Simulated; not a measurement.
# BGeHO (quintet): one geometry, many settings

What do other methods and options give for BGeHO (quintet) at this geometry, and how long do they take?

Computed with an electronic-structure code, Gaussian basis. Level: the settings change from run to run.

18 further runs of the same task are left out: 7 that didn't finish, 11 set aside as unsound or not needed.

### 1 The geometry

The geometry is a PBE0/def2-TZVP stationary point (not a proven minimum) of the parent state, kept for this charge and spin. No spin-orbit coupling is included. The filled d shell of Ge may be among the frozen orbitals whatever the setting's name suggests; the logs give the count.

4 atoms, charge 0, spin multiplicity 5.

Atoms are counted from 1 here; the program's logs count them from 0.

Bond lengths: B1–Ge2 1.881 Å, B1–H4 1.179 Å, Ge2–O3 1.621 Å. Angles: Ge2–B1–H4 147.6°, B1–Ge2–O3 164.6°.

### 2 MP2 on UHF/STO-3G

in.yaml

```yaml
crystal:
  periodic: [false, false, false]
  atoms:
    - {symbol: B, position_ang: [0.000000, -0.238269, 1.884941]}
    - {symbol: Ge, position_ang: [0.000000, 0.058641, 0.027161]}
    - {symbol: O, position_ang: [0.000000, -0.119633, -1.583969]}
    - {symbol: H, position_ang: [0.000000, 0.228485, 2.967944]}
basis:
  gaussian: {orbitals: STO-3G}
magnetization: {spin_polarized: true, initial_magnetization: 4}
correlation: {method: mp2, electrons: valence}
scf: {lower_state_search: off}
output: {forces: true}
```

Started as:

```bash
> dft run in.yaml --threads 1 --pin off --events-out ev --progress --plain --max-ram 2393MiB
```

The log of the run:

```text
Functional definition: HF
  name "HF"
  cite "Fock, Z. Phys. 61, 126 (1930) doi:10.1007/BF01340294"
  parent pbe
  exchange = exact_x
  correlation = 0
these checks for a lower state are left out or cut short: starts, cluster_reference, orbital_swaps, neighbouring_geometries, increment
327 factors; integrals over basis functions are off by at most 3.4e-5 eV
mean field evaluation 1: about -58509.1529 eV, gradient 8.0e0 eV
mean field evaluation 2: about -58509.2239 eV, gradient 8.0e0 eV
mean field evaluation 4: about -58510.1668 eV, gradient 1.6e0 eV
mean field evaluation 8: about -58510.1435 eV, gradient 4.8e-1 eV
mean field evaluation 16: about -58512.1992 eV, gradient 3.5e-5 eV
mean field -58512.19918735 eV, -2150.2836591422 hartree, gradient 2.8e-6 eV, S^2 6.015281; 0 other end points of the search recorded, 0 dependent functions left out
11 core orbitals not correlated: weight in the atoms' cores, before any rotation towards them, 1.000 or more for the frozen orbitals, at most 0.000 for the correlated occupied ones
reference -58512.19918735 eV, -2150.2836591422 hartree; 14, 10 occupied and 4, 8 virtual orbitals, 327 factors
second order -1.60692445 eV of doubles, -0.00000000 eV of singles
the calculation of the forces begins
Total energy: -58513.80611180 eV, -2150.3427125264 hartree
Atom 0 at     0.000000    -0.238269     1.884941 Å, force     0.000000    -2.677381    -0.004674 eV/Å
Atom 1 at     0.000000     0.058641     0.027161 Å, force    -0.000000     3.920058     6.361978 eV/Å
Atom 2 at     0.000000    -0.119633    -1.583969 Å, force     0.000000    -2.071689    -5.400656 eV/Å
Atom 3 at     0.000000     0.228485     2.967944 Å, force     0.000000     0.829011    -0.956648 eV/Å
Dipole moment:     0.000000    -0.018117    -0.261931 e Å
Checks for a lower state left out: starts, cluster_reference, orbital_swaps, neighbouring_geometries, increment
```

It took 0.6 s on 1 thread of Arm Neoverse V1, shared host.

From the report: ⟨S²⟩ of the determinant 6.015 (pure quintet: 6.00).

### 3 HF/cc-pVDZ

in.yaml: that of step 2 with these lines changed.

```diff
@@ -8,6 +8,6 @@
 basis:
-  gaussian: {orbitals: STO-3G}
+  gaussian: {orbitals: cc-pVDZ}
 magnetization: {spin_polarized: true, initial_magnetization: 4}
-correlation: {method: mp2, electrons: valence}
+hamiltonian: {xc: hf, pseudopotentials: {relativity: scalar}}
 scf: {lower_state_search: off}
-output: {forces: true}
+output: {orbitals: {seedname: orbitals}}
```

Launched as before.

The log of the run:

```text
Functional definition: HF
  name "HF"
  cite "Fock, Z. Phys. 61, 126 (1930) doi:10.1007/BF01340294"
  parent pbe
  exchange = exact_x
  correlation = 0
these checks for a lower state are left out or cut short: stability, starts, cluster_reference, orbital_swaps, neighbouring_geometries, increment
635 factors; integrals over basis functions are off by at most 1.3e-3 eV
mean field evaluation 1: about -59655.6824 eV, gradient 1.3e1 eV
mean field evaluation 2: about -59655.7349 eV, gradient 1.3e1 eV
mean field evaluation 4: about -59657.4347 eV, gradient 2.9e0 eV
mean field evaluation 8: about -59657.8269 eV, gradient 1.0e0 eV
mean field evaluation 16: about -59658.0760 eV, gradient 2.5e-2 eV
mean field -59658.07604592 eV, -2192.3938569912 hartree, gradient 3.0e-6 eV, S^2 6.028257; 0 other end points of the search recorded, 0 dependent functions left out
reference -59658.07604592 eV, -2192.3938569912 hartree; 25, 21 occupied and 35, 39 virtual orbitals, 635 factors
Total energy: -59658.07604592 eV, -2192.3938569912 hartree
Relativity: scalar
Checks for a lower state left out: stability, starts, cluster_reference, orbital_swaps, neighbouring_geometries, increment
```

Wall time 0.99 s (1 thread of Arm Neoverse V1, shared host).

From the report: ⟨S²⟩ of the determinant 6.028 (pure quintet: 6.00).

### 4 BCCD on ROHF/STO-3G

in.yaml

```yaml
crystal:
  periodic: [false, false, false]
  atoms:
    - {symbol: B, position_ang: [0.000000, -0.238269, 1.884941]}
    - {symbol: Ge, position_ang: [0.000000, 0.058641, 0.027161]}
    - {symbol: O, position_ang: [0.000000, -0.119633, -1.583969]}
    - {symbol: H, position_ang: [0.000000, 0.228485, 2.967944]}
basis:
  gaussian: {orbitals: STO-3G, point_charges: [{charge: 1.00, position_ang: [2.961, -0.145, -0.398]}]}
magnetization: {spin_polarized: false, initial_magnetization: 4}
hamiltonian: {pseudopotentials: {relativity: scalar}}
correlation: {method: bccd, electrons: outside_noble_gas}
```

Launched as before.

The log of the run, shortened:

```text
Functional definition: HF
  name "HF"
  cite "Fock, Z. Phys. 61, 126 (1930) doi:10.1007/BF01340294"
  parent pbe
[...]
328 factors; integrals over basis functions are off by at most 3.4e-5 eV
[...]
mean field -58970.49732848 eV, -2167.1258051831 hartree, gradient 2.3e-6 eV, S^2 6.000000; 14 other end points of the search recorded, 0 dependent functions left out
[...]
determinant -58970.49732848 eV, -2167.1258051831 hartree, with singles and doubles -58972.70631919 eV, -2167.2069840943 hartree
determinant -58970.28771505 eV, -2167.1181020315 hartree, with singles and doubles -58972.43701038 eV, -2167.1970871778 hartree
determinant -58969.94166582 eV, -2167.1053849567 hartree, with singles and doubles -58972.26731119 eV, -2167.1908508477 hartree
determinant -58969.84466276 eV, -2167.1018201600 hartree, with singles and doubles -58972.14197880 eV, -2167.1862449674 hartree
determinant -58968.09379843 eV, -2167.0374770827 hartree, with singles and doubles -58970.64596364 eV, -2167.1312674242 hartree
determinant -58970.49732848 eV, -2167.1258051831 hartree, with singles and doubles -58972.71497908 eV, -2167.2073023393 hartree
determinant -58970.28771505 eV, -2167.1181020315 hartree, with singles and doubles -58972.44773542 eV, -2167.1974813159 hartree
determinant -58969.94166582 eV, -2167.1053849567 hartree, with singles and doubles -58972.28989403 eV, -2167.1916807517 hartree
16 core orbitals not correlated, not the lowest: weight in the atoms' cores, before any rotation towards them, 0.692 or more for the frozen orbitals, at most 0.506 for the correlated occupied ones
reference -58970.49732848 eV, -2167.1258051831 hartree; 9, 5 occupied and 4, 8 virtual orbitals, 328 factors
second order -1.43807167 eV of doubles, -0.04004107 eV of singles
cycle   1  -2.21040257 eV  change    7.2e-3 eV  update   1.5e-2
[...]
cycle  13  -2.19853941 eV  change    7.4e-7 eV  update   1.3e-5
Total energy: -58972.69586789 eV, -2167.2066000160 hartree
Relativity: scalar
```

It took 4.4 s on 1 thread of Arm Neoverse V1, shared host.

From the report: correlation -2.1985 eV; largest double amplitude 0.06.

### 5 HF/cc-pVDZ

in.yaml

```yaml
crystal:
  periodic: [false, false, false]
  atoms:
    - {symbol: B, position_ang: [0.000000, -0.238269, 1.884941]}
    - {symbol: Ge, position_ang: [0.000000, 0.058641, 0.027161]}
    - {symbol: O, position_ang: [0.000000, -0.119633, -1.583969]}
    - {symbol: H, position_ang: [0.000000, 0.228485, 2.967944]}
basis:
  gaussian: {orbitals: cc-pVDZ}
magnetization: {spin_polarized: true, initial_magnetization: 4}
hamiltonian: {xc: hf}
output: {forces: true, orbitals: {seedname: orbitals}}
```

Same command.

The log of the run, shortened:

```text
Functional definition: HF
  name "HF"
  cite "Fock, Z. Phys. 61, 126 (1930) doi:10.1007/BF01340294"
  parent pbe
[...]
635 factors; integrals over basis functions are off by at most 1.3e-3 eV
[...]
mean field -59190.80377511 eV, -2175.2219177674 hartree, gradient 1.8e-8 eV, S^2 6.027705; 6 other end points of the search recorded, 0 dependent functions left out
[...]
reference -59190.80377511 eV, -2175.2219177674 hartree; 25, 21 occupied and 35, 39 virtual orbitals, 635 factors
Total energy: -59190.80377511 eV, -2175.2219177674 hartree
Atom 0 at     0.000000    -0.238269     1.884941 Å, force    -0.000000    -1.648224     1.214159 eV/Å
Atom 1 at     0.000000     0.058641     0.027161 Å, force     0.000000     4.729543     7.338627 eV/Å
Atom 2 at     0.000000    -0.119633    -1.583969 Å, force    -0.000000    -2.931017    -8.707800 eV/Å
Atom 3 at     0.000000     0.228485     2.967944 Å, force    -0.000000    -0.150301     0.155015 eV/Å
Dipole moment:    -0.000000    -0.139232    -0.068738 e Å
```

Wall time 8 s (1 thread of Arm Neoverse V1, shared host).

From the report: ⟨S²⟩ of the determinant 6.028 (pure quintet: 6.00).

### 6 HF/6-31G

in.yaml: that of step 5 with these lines changed.

```diff
@@ -8,5 +8,6 @@
 basis:
-  gaussian: {orbitals: cc-pVDZ}
+  gaussian: {orbitals: 6-31G}
 magnetization: {spin_polarized: true, initial_magnetization: 4}
-hamiltonian: {xc: hf}
-output: {forces: true, orbitals: {seedname: orbitals}}
+hamiltonian: {xc: hf, pseudopotentials: {relativity: none}}
+scf: {lower_state_search: full}
+output: {orbitals: {seedname: orbitals}}
```

Launched as before.

The log of the run, shortened:

```text
Functional definition: HF
  name "HF"
  cite "Fock, Z. Phys. 61, 126 (1930) doi:10.1007/BF01340294"
  parent pbe
[...]
488 factors; integrals over basis functions are off by at most 2.5e-4 eV
[...]
mean field -59181.30621254 eV, -2174.8728887808 hartree, gradient 3.9e-6 eV, S^2 6.022723; 12 other end points of the search recorded, 0 dependent functions left out
reference -59181.30621254 eV, -2174.8728887808 hartree; 25, 21 occupied and 24, 28 virtual orbitals, 488 factors
Total energy: -59181.30621254 eV, -2174.8728887808 hartree
```

Wall time 5.5 s (1 thread of Arm Neoverse V1, shared host).

From the report: ⟨S²⟩ of the determinant 6.023 (pure quintet: 6.00).

### 7 MP2 on ROHF/6-31G

in.yaml: that of step 6 with these lines changed.

```diff
@@ -9,5 +9,4 @@
   gaussian: {orbitals: 6-31G}
-magnetization: {spin_polarized: true, initial_magnetization: 4}
-hamiltonian: {xc: hf, pseudopotentials: {relativity: none}}
-scf: {lower_state_search: full}
-output: {orbitals: {seedname: orbitals}}
+magnetization: {spin_polarized: false, initial_magnetization: 4}
+correlation: {method: mp2, electrons: all}
+accuracy: high
```

Launched as before.

The log of the run, shortened:

```text
Functional definition: HF
  name "HF"
  cite "Fock, Z. Phys. 61, 126 (1930) doi:10.1007/BF01340294"
  parent pbe
[...]
894 factors; integrals over basis functions are off by at most 4.4e-9 eV
[...]
mean field -59181.13524637 eV, -2174.8666058899 hartree, gradient 2.4e-8 eV, S^2 6.000000; 17 other end points of the search recorded, 0 dependent functions left out
[...]
reference -59181.13524637 eV, -2174.8666058899 hartree; 25, 21 occupied and 24, 28 virtual orbitals, 894 factors
second order -10.10858397 eV of doubles, -0.08541535 eV of singles
Total energy: -59191.32924569 eV, -2175.2412284550 hartree
```

It took 13 s on 1 thread of Arm Neoverse V1, shared host.

### 8 HF/6-31G

in.yaml: that of step 7 with these lines changed.

```diff
@@ -9,4 +9,6 @@
   gaussian: {orbitals: 6-31G}
-magnetization: {spin_polarized: false, initial_magnetization: 4}
-correlation: {method: mp2, electrons: all}
+magnetization: {spin_polarized: true, initial_magnetization: 4}
+hamiltonian: {xc: hf}
 accuracy: high
+scf: {lower_state_search: light}
+output: {forces: true, orbitals: {seedname: orbitals}}
```

Same command.

The log of the run, shortened:

```text
Functional definition: HF
  name "HF"
  cite "Fock, Z. Phys. 61, 126 (1930) doi:10.1007/BF01340294"
  parent pbe
[...]
894 factors; integrals over basis functions are off by at most 4.4e-9 eV
[...]
mean field -59181.30650939 eV, -2174.8728996899 hartree, gradient 1.9e-8 eV, S^2 6.022723; 8 other end points of the search recorded, 0 dependent functions left out
[...]
reference -59181.30650939 eV, -2174.8728996899 hartree; 25, 21 occupied and 24, 28 virtual orbitals, 894 factors
Total energy: -59181.30650939 eV, -2174.8728996899 hartree
Atom 0 at     0.000000    -0.238269     1.884941 Å, force     0.000000    -1.317681     1.909240 eV/Å
Atom 1 at     0.000000     0.058641     0.027161 Å, force    -0.000000     4.469518     8.242436 eV/Å
Atom 2 at     0.000000    -0.119633    -1.583969 Å, force    -0.000000    -2.839041   -10.046343 eV/Å
Atom 3 at     0.000000     0.228485     2.967944 Å, force     0.000000    -0.312795    -0.105333 eV/Å
Dipole moment:     0.000000    -0.169097     0.250344 e Å
```

It took 7 s on 1 thread of Arm Neoverse V1, shared host.

From the report: ⟨S²⟩ of the determinant 6.023 (pure quintet: 6.00).

### 9 CCSD/6-31G

in.yaml: that of step 8 with these lines changed.

```diff
@@ -8,7 +8,6 @@
 basis:
-  gaussian: {orbitals: 6-31G}
+  gaussian: {orbitals: 6-31G, fitting: {mean_field: def2-universal-jkfit}}
 magnetization: {spin_polarized: true, initial_magnetization: 4}
-hamiltonian: {xc: hf}
-accuracy: high
-scf: {lower_state_search: light}
-output: {forces: true, orbitals: {seedname: orbitals}}
+hamiltonian: {xc: {name: B3LYP}}
+correlation: {method: ccsd, electrons: all}
+scf: {omitted_lower_state_checks: [cluster_reference]}
```

The command is unchanged.

The log of the run, shortened:

```text
Functional definition: B3LYP
  name "B3LYP"
  cite "Stephens, Devlin, Chabalowski & Frisch, J. Phys. Chem. 98, 11623 (1994) doi:10.1021/j100096a001"
  cite "Becke, Phys. Rev. A 38, 3098 (1988) doi:10.1103/PhysRevA.38.3098"
  cite "Lee, Yang & Parr, Phys. Rev. B 37, 785 (1988) doi:10.1103/PhysRevB.37.785"
  cite "Vosko, Wilk & Nusair, Can. J. Phys. 58, 1200 (1980) doi:10.1139/p80-159"
[...]
436 factors; integrals over basis functions are off by at most 4.2e-2 eV
[...]
mean field -59240.19454079 eV, -2177.0369949280 hartree, gradient 2.7e-8 eV, S^2 6.006506; 8 other end points of the search recorded, 0 dependent functions left out
reference -59180.52463672 eV, -2174.8441663991 hartree; 25, 21 occupied and 24, 28 virtual orbitals, 436 factors
second order -10.86578336 eV of doubles, -0.50820258 eV of singles
cycle   1  -10.43972499 eV  change    9.2e-1 eV  update   1.0e-1
[...]
cycle  14  -10.95549553 eV  change   -3.6e-5 eV  update   3.3e-5
Total energy: -59191.48013225 eV, -2175.2467734341 hartree
Checks for a lower state left out: cluster_reference
```

It took 16 s on 1 thread of Arm Neoverse V1, shared host.

From the report: ⟨S²⟩ of the determinant 6.007 (pure quintet: 6.00); correlation -10.9555 eV; T1 0.016; largest double amplitude 0.08. The orbitals are Kohn-Sham ones, so correlation energy and T1 don't compare with those on Hartree-Fock orbitals.

### 10 MP2 on ROHF/cc-pVDZ

in.yaml

```yaml
crystal:
  periodic: [false, false, false]
  atoms:
    - {symbol: B, position_ang: [0.000000, -0.238269, 1.884941]}
    - {symbol: Ge, position_ang: [0.000000, 0.058641, 0.027161]}
    - {symbol: O, position_ang: [0.000000, -0.119633, -1.583969]}
    - {symbol: H, position_ang: [0.000000, 0.228485, 2.967944]}
basis:
  gaussian: {orbitals: cc-pVDZ}
magnetization: {spin_polarized: false, initial_magnetization: 4}
correlation: {method: mp2, electrons: outside_noble_gas}
accuracy: high
scf: {lower_state_search: full}
```

Launched as before.

The log of the run, shortened:

```text
Functional definition: HF
  name "HF"
  cite "Fock, Z. Phys. 61, 126 (1930) doi:10.1007/BF01340294"
  parent pbe
[...]
1196 factors; integrals over basis functions are off by at most 4.5e-9 eV
[...]
mean field -59190.54212992 eV, -2175.2123024840 hartree, gradient 5.6e-8 eV, S^2 6.000000; 21 other end points of the search recorded, 0 dependent functions left out
[...]
16 core orbitals not correlated: weight in the atoms' cores, before any rotation towards them, 0.963 or more for the frozen orbitals, at most 0.035 for the correlated occupied ones
reference -59190.54212992 eV, -2175.2123024840 hartree; 9, 5 occupied and 35, 39 virtual orbitals, 1196 factors
second order -7.04142530 eV of doubles, -0.14644470 eV of singles
Total energy: -59197.72999991 eV, -2175.4764518341 hartree
```

Run time: 23 s. Hardware: 1 thread of Arm Neoverse V1, shared host.

### 11 All runs side by side

Where basis and cores are those of an earlier UCCSDT(Q)/cc-pVDZ run (-59199.0341 eV), and the state is the same kind, the miss against it is given.

```csv
level,correlated,functions,energy (eV),from UCCSDT(Q) (meV),time
MP2 on UHF/STO-3G,valence,29,-58513.8061,,0.6 s
HF/cc-pVDZ (relativity set),,60,-59658.0760,,0.99 s
"BCCD on ROHF/STO-3G (beside a point charge, relativity set)",outside noble gas,29,-58972.6959,,4.4 s
HF/cc-pVDZ,,60,-59190.8038,8230.3,8 s
HF/6-31G,,49,-59181.3062,,5.5 s
MP2 on ROHF/6-31G,all,49,-59191.3292,,13 s
HF/6-31G,,49,-59181.3065,,7 s
CCSD/6-31G (on B3LYP orbitals),all,49,-59191.4801,,16 s
MP2 on ROHF/cc-pVDZ,outside noble gas,60,-59197.7300,1304.1,23 s
```

### 12 Results

| quantity | value |
| --- | --- |
| runs | 9 |
| quickest | MP2 on UHF/STO-3G, 0.6 s |
| slowest | MP2 on ROHF/cc-pVDZ, 23 s |

Total energies in different bases, with other cores or another treatment of relativity can't be set against each other. MP2 on ROHF/cc-pVDZ took 38 times as long as MP2 on UHF/STO-3G; the jobs differ in more than the method. Hartree-Fock, CASSCF and CASCI lack dynamic correlation by design.
